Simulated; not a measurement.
# CH₆ClGaSi: one molecule under many settings

How do the results and run time of CH₆ClGaSi respond when the settings are drawn wide?

Method: the settings change from run to run; program: unnamed code, Gaussian basis.

1 further run of the same task is left out (it didn't finish).

### Step 1. The geometry

An earlier PBE0-D4 in a triple-zeta def2 set relaxation fixed the geometry.

SMILES `[SiH3][CH2][GaH][Cl]`, 10 atoms, charge 0, spin multiplicity 1.

Atoms are counted from 1 here; the program's logs count them from 0.

Bond lengths: Si1–C2 1.872 Å, Si1–H5 1.486 Å, Si1–H6 1.487 Å, Si1–H7 1.489 Å, C2–Ga3 1.951 Å, C2–H8 1.094 Å, C2–H9 1.094 Å, Ga3–Cl4 2.156 Å, Ga3–H10 1.557 Å. Angles: C2–Si1–H5 110.3°, C2–Si1–H6 111.4°, C2–Si1–H7 110.0°, H5–Si1–H6 108.8°, H5–Si1–H7 108.1°, H6–Si1–H7 108.2°, Si1–C2–Ga3 113.3°, Si1–C2–H8 109.0°, Si1–C2–H9 108.6°, Ga3–C2–H8 109.1°, Ga3–C2–H9 108.0°, H8–C2–H9 108.8°, C2–Ga3–Cl4 114.9°, C2–Ga3–H10 130.0°, Cl4–Ga3–H10 115.2°.

### Step 2. RPA/6-31G

Options: density fitting with def2-universal-jkfit, correlated electrons set to outside_noble_gas.

File in.yaml:

```yaml
crystal:
  periodic: [false, false, false]
  atoms:
    - {symbol: Si, position_ang: [-0.963083, 1.055697, 0.349975]}
    - {symbol: C, position_ang: [0.332087, -0.247927, 0.706320]}
    - {symbol: Ga, position_ang: [1.137666, -0.996525, -0.905500]}
    - {symbol: Cl, position_ang: [0.019541, -2.598399, -1.818147]}
    - {symbol: H, position_ang: [-2.077828, 0.470926, -0.440126]}
    - {symbol: H, position_ang: [-1.515071, 1.629702, 1.606263]}
    - {symbol: H, position_ang: [-0.363994, 2.164352, -0.443774]}
    - {symbol: H, position_ang: [1.117705, 0.190777, 1.328488]}
    - {symbol: H, position_ang: [-0.138818, -1.065966, 1.259146]}
    - {symbol: H, position_ang: [2.451795, -0.602636, -1.642636]}
basis:
  gaussian: {orbitals: 6-31G, fitting: {mean_field: def2-universal-jkfit}}
hamiltonian: {xc: {name: PBE0}}
correlation: {method: rpa, electrons: outside_noble_gas}
```

On the command line:

```console
> dft run in.yaml --threads 2 --pin off --events-out ev --progress --plain --max-ram 4352MiB
```

The log of the run:

```text
Functional definition: PBE0
  name "PBE0"
  cite "Adamo & Barone, J. Chem. Phys. 110, 6158 (1999) doi:10.1063/1.478522"
  cite "Perdew, Burke & Ernzerhof, Phys. Rev. Lett. 77, 3865 (1996) doi:10.1103/PhysRevLett.77.3865"
  parent pbe
  parameter a = 0.25
  parameter kappa = 0.804
  parameter beta = 0.06672455060314922
  exchange = (1 - a)*pbe_x(kappa = kappa, mu = beta*pi^2/3) + a*exact_x
  correlation = pbe_c(beta = beta)
705 factors; integrals over basis functions are off by at most 7.7e-2 eV
mean field evaluation 1: about -73882.4575 eV, gradient 4.5e1 eV
mean field evaluation 2: about -73882.4570 eV, gradient 4.5e1 eV
mean field evaluation 4: about -73887.0454 eV, gradient 3.9e0 eV
mean field evaluation 8: about -73887.0940 eV, gradient 8.8e-2 eV
mean field evaluation 16: about -73887.0940 eV, gradient 2.3e-6 eV
mean field -73887.09396300 eV, -2715.3006206692 hartree, gradient 2.3e-6 eV, S^2 0.000000; 0 other end points of the search recorded, 0 dependent functions left out
25 core orbitals not correlated: weight in the atoms' cores, before any rotation towards them, 0.631 or more for the frozen orbitals, at most 0.363 for the correlated occupied ones
reference -73814.60742887 eV, -2712.6367896730 hartree; 12, 12 occupied and 39, 39 virtual orbitals, 705 factors
Total energy: -73824.72400654 eV, -2713.0085670452 hartree
```

Wall time 1.2 s (2 threads of INTEL XEON PLATINUM 8581C at 2.30GHz, shared host).

### Step 3. B2GP-PLYP/aug-pcseg-2

Options: coordinates scaled by 0.96.

File in.yaml:

```yaml
crystal:
  periodic: [false, false, false]
  atoms:
    - {symbol: Si, position_ang: [-0.924560, 1.013469, 0.335976]}
    - {symbol: C, position_ang: [0.318804, -0.238010, 0.678068]}
    - {symbol: Ga, position_ang: [1.092159, -0.956664, -0.869280]}
    - {symbol: Cl, position_ang: [0.018760, -2.494463, -1.745421]}
    - {symbol: H, position_ang: [-1.994715, 0.452089, -0.422521]}
    - {symbol: H, position_ang: [-1.454468, 1.564514, 1.542012]}
    - {symbol: H, position_ang: [-0.349434, 2.077778, -0.426023]}
    - {symbol: H, position_ang: [1.072997, 0.183146, 1.275349]}
    - {symbol: H, position_ang: [-0.133266, -1.023328, 1.208780]}
    - {symbol: H, position_ang: [2.353723, -0.578531, -1.576931]}
basis:
  gaussian: {orbitals: aug-pcseg-2}
hamiltonian: {xc: {name: B2GP-PLYP}}
```

The command is unchanged.

The log of the run (excerpt; [...] marks lines left out):

```text
Functional definition: B2GP-PLYP
  name "B2GP-PLYP"
  cite "Karton, Tarnopolsky, Lamère, Schatz & Martin, J. Phys. Chem. A 112, 12868 (2008) doi:10.1021/jp801805p"
  cite "Becke, Phys. Rev. A 38, 3098 (1988) doi:10.1103/PhysRevA.38.3098"
  cite "Lee, Yang & Parr, Phys. Rev. B 37, 785 (1988) doi:10.1103/PhysRevB.37.785"
[...]
2107 factors; integrals over basis functions are off by at most 7.7e-4 eV
[...]
mean field -73883.91165071 eV, -2715.1836728496 hartree, gradient 3.7e-6 eV, S^2 0.000000; 0 other end points of the search recorded, 0 dependent functions left out
20 core orbitals not correlated: weight in the atoms' cores, before any rotation towards them, 1.000 or more for the frozen orbitals, at most 0.000 for the correlated occupied ones
reference -73883.91181224 eV, -2715.1836787859 hartree; 17, 17 occupied and 306, 306 virtual orbitals, 2107 factors
second order -20.73666290 eV of doubles, -0.00000000 eV of singles
Total energy: -73891.37701089 eV, -2715.4580197759 hartree
```

Wall time 19 s (2 threads of INTEL XEON PLATINUM 8581C at 2.30GHz, shared host); peak memory 1.6 GiB.

### Step 4. SPW92/def2-SVPD

Set apart from the defaults: high accuracy.

File in.yaml:

```yaml
crystal:
  periodic: [false, false, false]
  atoms:
    - {symbol: Si, position_ang: [-0.963083, 1.055697, 0.349975]}
    - {symbol: C, position_ang: [0.332087, -0.247927, 0.706320]}
    - {symbol: Ga, position_ang: [1.137666, -0.996525, -0.905500]}
    - {symbol: Cl, position_ang: [0.019541, -2.598399, -1.818147]}
    - {symbol: H, position_ang: [-2.077828, 0.470926, -0.440126]}
    - {symbol: H, position_ang: [-1.515071, 1.629702, 1.606263]}
    - {symbol: H, position_ang: [-0.363994, 2.164352, -0.443774]}
    - {symbol: H, position_ang: [1.117705, 0.190777, 1.328488]}
    - {symbol: H, position_ang: [-0.138818, -1.065966, 1.259146]}
    - {symbol: H, position_ang: [2.451795, -0.602636, -1.642636]}
basis:
  gaussian: {orbitals: def2-SVPD}
hamiltonian: {xc: {name: SPW92}}
accuracy: high
```

The command is unchanged.

The log of the run:

```text
Functional definition: SPW92
  name "SPW92"
  cite "Dirac, Proc. Camb. Phil. Soc. 26, 376 (1930) doi:10.1017/S0305004100016108"
  cite "Slater, Phys. Rev. 81, 385 (1951) doi:10.1103/PhysRev.81.385"
  cite "Perdew & Wang, Phys. Rev. B 45, 13244 (1992) doi:10.1103/PhysRevB.45.13244"
  exchange = slater_x
  correlation = pw_c
3086 factors; integrals over basis functions are off by at most 4.2e-9 eV
mean field evaluation 1: about -73725.0284 eV, gradient 6.9e1 eV
mean field evaluation 2: about -73696.9536 eV, gradient 1.2e2 eV
mean field evaluation 4: about -73734.8918 eV, gradient 8.2e0 eV
mean field evaluation 8: about -73735.0694 eV, gradient 1.5e-1 eV
mean field evaluation 16: about -73735.0695 eV, gradient 1.0e-5 eV
mean field -73735.06947262 eV, -2709.7138236936 hartree, gradient 6.8e-8 eV, S^2 0.000000; 0 other end points of the search recorded, 0 dependent functions left out
reference -73735.06947773 eV, -2709.7138238815 hartree; 37, 37 occupied and 120, 120 virtual orbitals, 3086 factors
Total energy: -73735.06947773 eV, -2709.7138238815 hartree
```

Run time: 4.8 s. Hardware: 2 threads of INTEL XEON PLATINUM 8581C at 2.30GHz, shared host; peak memory 0.64 GiB.

### Step 5. r2SCAN50/def2-TZVPP

This run has a grid of angular degree 11, D4 dispersion.

in.yaml, as its differences from that of step 4:

```diff
@@ -14,4 +14,3 @@
 basis:
-  gaussian: {orbitals: def2-SVPD}
-hamiltonian: {xc: {name: SPW92}}
-accuracy: high
+  gaussian: {orbitals: def2-TZVPP, final_grid: {core_spheres: 5, valence_spheres: 4, degree: 11}}
+hamiltonian: {xc: {name: r2SCAN50}, dispersion: d4}
```

Launched as before.

The log of the run (excerpt; [...] marks lines left out):

```text
Functional definition: r2SCAN50
  name "r2SCAN50"
  cite "Bursch, Neugebauer, Ehlert & Grimme, J. Chem. Phys. 156, 134105 (2022) doi:10.1063/5.0086040"
  cite "Furness, Kaplan, Ning, Perdew & Sun, J. Phys. Chem. Lett. 11, 8208 (2020) doi:10.1021/acs.jpclett.0c02405"
  cite "Furness, Kaplan, Ning, Perdew & Sun, J. Phys. Chem. Lett. 11, 9248 (2020) doi:10.1021/acs.jpclett.0c03077"
  parent r2scan
[...]
1682 factors; their error is unknown
[...]
mean field -73911.47902771 eV, -2716.1967552686 hartree, gradient 3.6e-5 eV, S^2 0.000000; 0 other end points of the search recorded, 0 dependent functions left out
reference -73911.47903688 eV, -2716.1967556054 hartree; 37, 37 occupied and 210, 210 virtual orbitals, 1682 factors
Total energy: -73911.56051159 eV, -2716.1997497458 hartree
```

Wall time 3.8 s (2 threads of INTEL XEON PLATINUM 8581C at 2.30GHz, shared host); peak memory 0.59 GiB.

### Step 6. r2SCAN/STO-3G

Set apart from the defaults: a point charge of 1.00 e beside it, rVV10 dispersion, the search for lower states set to full.

in.yaml, as its differences from that of step 5:

```diff
@@ -14,3 +14,5 @@
 basis:
-  gaussian: {orbitals: def2-TZVPP, final_grid: {core_spheres: 5, valence_spheres: 4, degree: 11}}
-hamiltonian: {xc: {name: r2SCAN50}, dispersion: d4}
+  gaussian: {orbitals: STO-3G, point_charges: [{charge: 1.00, position_ang: [7.102, -0.068, -0.347]}]}
+hamiltonian: {xc: {name: r2SCAN}, dispersion: rvv10}
+scf: {lower_state_search: full}
+output: {forces: true}
```

The command is unchanged.

The log of the run (excerpt; [...] marks lines left out):

```text
Functional definition: r2SCAN+rVV10
  name "r2SCAN+rVV10"
  cite "Furness, Kaplan, Ning, Perdew & Sun, J. Phys. Chem. Lett. 11, 8208 (2020) doi:10.1021/acs.jpclett.0c02405"
  cite "Furness, Kaplan, Ning, Perdew & Sun, J. Phys. Chem. Lett. 11, 9248 (2020) doi:10.1021/acs.jpclett.0c03077"
  cite "Vydrov & Van Voorhis, J. Chem. Phys. 133, 244103 (2010) doi:10.1063/1.3521275"
  cite "Sabatini, Gorni & de Gironcoli, Phys. Rev. B 87, 041108(R) (2013) doi:10.1103/PhysRevB.87.041108"
  cite "Ning et al., Phys. Rev. B 106, 075422 (2022) doi:10.1103/PhysRevB.106.075422"
  parent "r2scan"
[...]
526 factors; integrals over basis functions are off by at most 5.5e-5 eV
[...]
mean field -73056.15389373 eV, -2684.7641363548 hartree, gradient 3.5e-6 eV, S^2 0.000000; 8 other end points of the search recorded, 0 dependent functions left out
[...]
Atom 0 at    -0.963083     1.055697     0.349975 Å, force    -1.100368     1.097204    -0.577748 eV/Å
Atom 1 at     0.332087    -0.247927     0.706320 Å, force     1.450603    -1.611549    -2.802695 eV/Å
Atom 2 at     1.137666    -0.996525    -0.905500 Å, force     0.330493     0.956914     0.775648 eV/Å
Atom 3 at     0.019541    -2.598399    -1.818147 Å, force     1.053326     1.451104     0.744067 eV/Å
Atom 4 at    -2.077828     0.470926    -0.440126 Å, force     0.767654     0.340334     0.537410 eV/Å
Atom 5 at    -1.515071     1.629702     1.606263 Å, force     0.448723    -0.452909    -0.724965 eV/Å
Atom 6 at    -0.363994     2.164352    -0.443774 Å, force    -0.354409    -0.782038     0.572618 eV/Å
Atom 7 at     1.117705     0.190777     1.328488 Å, force     0.026101     0.033631     0.184216 eV/Å
Atom 8 at    -0.138818    -1.065966     1.259146 Å, force    -0.110462    -0.039954     0.234733 eV/Å
Atom 9 at     2.451795    -0.602636    -1.642636 Å, force    -2.508285    -0.987295     1.073455 eV/Å
Dipole moment:    -0.014099     0.308114     0.307507 e Å
```

Run time: 8.5 s. Hardware: 2 threads of INTEL XEON PLATINUM 8581C at 2.30GHz, shared host.

Largest force 3.544 eV/Å, dipole 2.09 D.

### Step 7. wB97X-V/def2-TZVPD

This run has charge +1, multiplicity 2.

in.yaml, as its differences from that of step 6:

```diff
@@ -14,5 +14,5 @@
 basis:
-  gaussian: {orbitals: STO-3G, point_charges: [{charge: 1.00, position_ang: [7.102, -0.068, -0.347]}]}
-hamiltonian: {xc: {name: r2SCAN}, dispersion: rvv10}
-scf: {lower_state_search: full}
-output: {forces: true}
+  gaussian: {orbitals: def2-TZVPD}
+total_charge: 1
+magnetization: {spin_polarized: true, initial_magnetization: 1}
+hamiltonian: {xc: {name: wB97X-V}}
```

The command is unchanged.

The log of the run (excerpt; [...] marks lines left out):

```text
Functional definition: wB97X-V
  name "wB97X-V"
  cite "Mardirossian & Head-Gordon, Phys. Chem. Chem. Phys. 16, 9904 (2014) doi:10.1039/C3CP54374A"
  cite "Becke, J. Chem. Phys. 107, 8554 (1997) doi:10.1063/1.475007"
  cite "Vydrov & Van Voorhis, J. Chem. Phys. 133, 244103 (2010) doi:10.1063/1.3521275"
[...]
      + integral(e_c_pw_opposite_spin*poly(b97_u_opposite, cos0, cos1)) + vv10(b, c)
1463 factors; their error is unknown
482 factors; integrals over basis functions are off by at most 4.1e-5 eV
[...]
mean field -73897.19829771 eV, -2715.6719481206 hartree, gradient 2.3e-5 eV, S^2 0.764707; 6 other end points of the search recorded, 0 dependent functions left out
reference -73897.19829496 eV, -2715.6719480197 hartree; 37, 36 occupied and 197, 198 virtual orbitals, 1463 factors
Total energy: -73897.19829496 eV, -2715.6719480197 hartree
```

Run time: 44 s. Hardware: 2 threads of INTEL XEON PLATINUM 8581C at 2.30GHz, shared host; peak memory 1.4 GiB.

⟨S²⟩ 0.765.

### Step 8. revPBE0/def2-mTZVP

This run has atoms shaken by 0.08 Å, D3(BJ) dispersion.

File in.yaml:

```yaml
crystal:
  periodic: [false, false, false]
  atoms:
    - {symbol: Si, position_ang: [-1.026421, 0.987671, 0.397590]}
    - {symbol: C, position_ang: [0.201879, -0.227555, 0.731322]}
    - {symbol: Ga, position_ang: [1.159497, -1.091206, -0.922882]}
    - {symbol: Cl, position_ang: [0.034218, -2.592060, -1.728373]}
    - {symbol: H, position_ang: [-2.115239, 0.352946, -0.404151]}
    - {symbol: H, position_ang: [-1.466020, 1.595742, 1.778081]}
    - {symbol: H, position_ang: [-0.330622, 2.192110, -0.445218]}
    - {symbol: H, position_ang: [1.231520, 0.252851, 1.321351]}
    - {symbol: H, position_ang: [-0.161013, -1.083019, 1.240644]}
    - {symbol: H, position_ang: [2.436288, -0.673658, -1.569371]}
basis:
  gaussian: {orbitals: def2-mTZVP}
hamiltonian: {xc: {name: revPBE0}, dispersion: d3bj}
output: {forces: true}
```

The command is unchanged.

The log of the run (excerpt; [...] marks lines left out):

```text
Functional definition: revPBE0
  name "revPBE0"
  cite "Zhang & Yang, Phys. Rev. Lett. 80, 890 (1998) doi:10.1103/PhysRevLett.80.890"
  cite "Adamo & Barone, J. Chem. Phys. 110, 6158 (1999) doi:10.1063/1.478522"
  cite "Perdew, Burke & Ernzerhof, Phys. Rev. Lett. 77, 3865 (1996) doi:10.1103/PhysRevLett.77.3865"
[...]
1090 factors; integrals over basis functions are off by at most 1.2e-3 eV
[...]
mean field -73906.35797426 eV, -2716.0085600254 hartree, gradient 3.3e-5 eV, S^2 0.000000; 0 other end points of the search recorded, 0 dependent functions left out
[...]
reference -73906.35801836 eV, -2716.0085616459 hartree; 37, 37 occupied and 80, 80 virtual orbitals, 1090 factors
Total energy: -73906.83715095 eV, -2716.0261694439 hartree
Atom 0 at    -1.026421     0.987671     0.397590 Å, force    -0.593048     3.178994    -0.150441 eV/Å
Atom 1 at     0.201879    -0.227555     0.731322 Å, force     5.994425    -0.315233    -0.087192 eV/Å
Atom 2 at     1.159497    -1.091206    -0.922882 Å, force    -0.720658     2.183192     2.352710 eV/Å
Atom 3 at     0.034218    -2.592060    -1.728373 Å, force    -1.242431    -1.888746    -1.024812 eV/Å
Atom 4 at    -2.115239     0.352946    -0.404151 Å, force    -0.123333     0.277281     0.155472 eV/Å
Atom 5 at    -1.466020     1.595742     1.778081 Å, force    -0.074511    -0.340226    -1.190199 eV/Å
Atom 6 at    -0.330622     2.192110    -0.445218 Å, force    -0.926630    -1.229150     0.811722 eV/Å
Atom 7 at     1.231520     0.252851     1.321351 Å, force    -3.122956    -1.316514    -1.293826 eV/Å
Atom 8 at    -0.161013    -1.083019     1.240644 Å, force    -0.306191    -0.829881     0.920002 eV/Å
Atom 9 at     2.436288    -0.673658    -1.569371 Å, force     1.115334     0.280283    -0.493436 eV/Å
Dipole moment:     0.293900     0.010880     0.162009 e Å
```

Wall time 2.2 s (2 threads of INTEL XEON PLATINUM 8581C at 2.30GHz, shared host).

Largest force 6.003 eV/Å, dipole 1.61 D.

### Step 9. B97/x2c-TZVPPall

Set apart from the defaults: charge +1, multiplicity 2, restricted open-shell orbitals, a grid of angular degree 11, finite nuclei, a point charge of 0.50 e beside it.

File in.yaml:

```yaml
crystal:
  periodic: [false, false, false]
  atoms:
    - {symbol: Si, position_ang: [-0.963083, 1.055697, 0.349975]}
    - {symbol: C, position_ang: [0.332087, -0.247927, 0.706320]}
    - {symbol: Ga, position_ang: [1.137666, -0.996525, -0.905500]}
    - {symbol: Cl, position_ang: [0.019541, -2.598399, -1.818147]}
    - {symbol: H, position_ang: [-2.077828, 0.470926, -0.440126]}
    - {symbol: H, position_ang: [-1.515071, 1.629702, 1.606263]}
    - {symbol: H, position_ang: [-0.363994, 2.164352, -0.443774]}
    - {symbol: H, position_ang: [1.117705, 0.190777, 1.328488]}
    - {symbol: H, position_ang: [-0.138818, -1.065966, 1.259146]}
    - {symbol: H, position_ang: [2.451795, -0.602636, -1.642636]}
basis:
  gaussian: {orbitals: x2c-TZVPPall, final_grid: {core_spheres: 5, valence_spheres: 4, degree: 11}, nuclear_model: gaussian, point_charges: [{charge: 0.50, position_ang: [5.310, 0.461, -0.799]}]}
total_charge: 1
magnetization: {spin_polarized: false, initial_magnetization: 1}
hamiltonian: {xc: {name: B97}}
```

The command is unchanged.

The log of the run (excerpt; [...] marks lines left out):

```text
Functional definition: B97
  name "B97"
  cite "Becke, J. Chem. Phys. 107, 8554 (1997) doi:10.1063/1.475007"
[...]
      + integral(e_c_pw_opposite_spin*poly(b97_u_opposite, cos0, cos1, cos2))
1533 factors; their error is unknown
[...]
mean field -74471.41827758 eV, -2736.7741431608 hartree, gradient 3.7e-5 eV, S^2 0.750000; 10 other end points of the search recorded, 0 dependent functions left out
reference -74471.41830826 eV, -2736.7741442883 hartree; 37, 36 occupied and 210, 211 virtual orbitals, 1533 factors
Total energy: -74471.41830826 eV, -2736.7741442883 hartree
Relativity: scalar
```

It took 22 s on 2 threads of INTEL XEON PLATINUM 8581C at 2.30GHz, shared host; peak memory 0.77 GiB.

### Step 10. wB97/def2-TZVP

This run has high accuracy, the search for lower states set to light.

in.yaml, as its differences from that of step 9:

```diff
@@ -14,5 +14,5 @@
 basis:
-  gaussian: {orbitals: x2c-TZVPPall, final_grid: {core_spheres: 5, valence_spheres: 4, degree: 11}, nuclear_model: gaussian, point_charges: [{charge: 0.50, position_ang: [5.310, 0.461, -0.799]}]}
-total_charge: 1
-magnetization: {spin_polarized: false, initial_magnetization: 1}
-hamiltonian: {xc: {name: B97}}
+  gaussian: {orbitals: def2-TZVP}
+hamiltonian: {xc: {name: wB97}}
+accuracy: high
+scf: {lower_state_search: light}
```

Same command.

The log of the run (excerpt; [...] marks lines left out):

```text
Functional definition: wB97
  name "wB97"
  cite "Chai & Head-Gordon, J. Chem. Phys. 128, 084106 (2008) doi:10.1063/1.2834918"
  cite "Becke, J. Chem. Phys. 107, 8554 (1997) doi:10.1063/1.475007"
[...]
  # The coefficients of nought are those of the uniform gas.
[...]
      + integral(e_c_pw_opposite_spin*poly(b97_u_opposite, 1, cos1, cos2, cos3, cos4))
3362 factors; integrals over basis functions are off by at most 5.0e-9 eV
775 factors; integrals over basis functions are off by at most 1.5e-8 eV
[...]
mean field -73919.38416547 eV, -2716.4872637229 hartree, gradient 6.5e-8 eV, S^2 0.000000; 0 other end points of the search recorded, 0 dependent functions left out
reference -73919.38416428 eV, -2716.4872636790 hartree; 37, 37 occupied and 152, 152 virtual orbitals, 3362 factors
Total energy: -73919.38416428 eV, -2716.4872636790 hartree
```

Run time: 22 s. Hardware: 2 threads of INTEL XEON PLATINUM 8581C at 2.30GHz, shared host; peak memory 1.3 GiB.

### Step 11. The runs in one table

```csv
level,charge,multiplicity,geometry,functions,energy (eV),time
RPA/6-31G,0,1,relaxed,76,-73824.724,1.2 s
B2GP-PLYP/aug-pcseg-2,0,1,scaled,343,-73891.377,19 s
SPW92/def2-SVPD,0,1,relaxed,157,-73735.069,4.8 s
r2SCAN50/def2-TZVPP,0,1,relaxed,247,-73911.561,3.8 s
r2SCAN/STO-3G,0,1,"relaxed, point charge",47,-73056.154,8.5 s
wB97X-V/def2-TZVPD,1,2,relaxed,234,-73897.198,44 s
revPBE0/def2-mTZVP,0,1,shaken,117,-73906.837,2.2 s
B97/x2c-TZVPPall,1,2,"relaxed, point charge",247,-74471.418,22 s
wB97/def2-TZVP,0,1,relaxed,189,-73919.384,22 s
```

### Step 12. What came out

| quantity | value |
| --- | --- |
| runs | 9 |
| quickest | RPA/6-31G, 1.2 s |
| slowest | wB97X-V/def2-TZVPD, 44 s |
| spread of total energies, same state and geometry | 184.3 eV |

In words: wB97X-V/def2-TZVPD took 35 times as long as RPA/6-31G. The jobs differ in tasks and options as well as level. The totals spread over 184 eV; they can't be compared across methods or bases.

Hardware used for the timed runs behind this: 2 threads of Intel Xeon Platinum 8581C. The machines were shared with other jobs. The program was a development build.
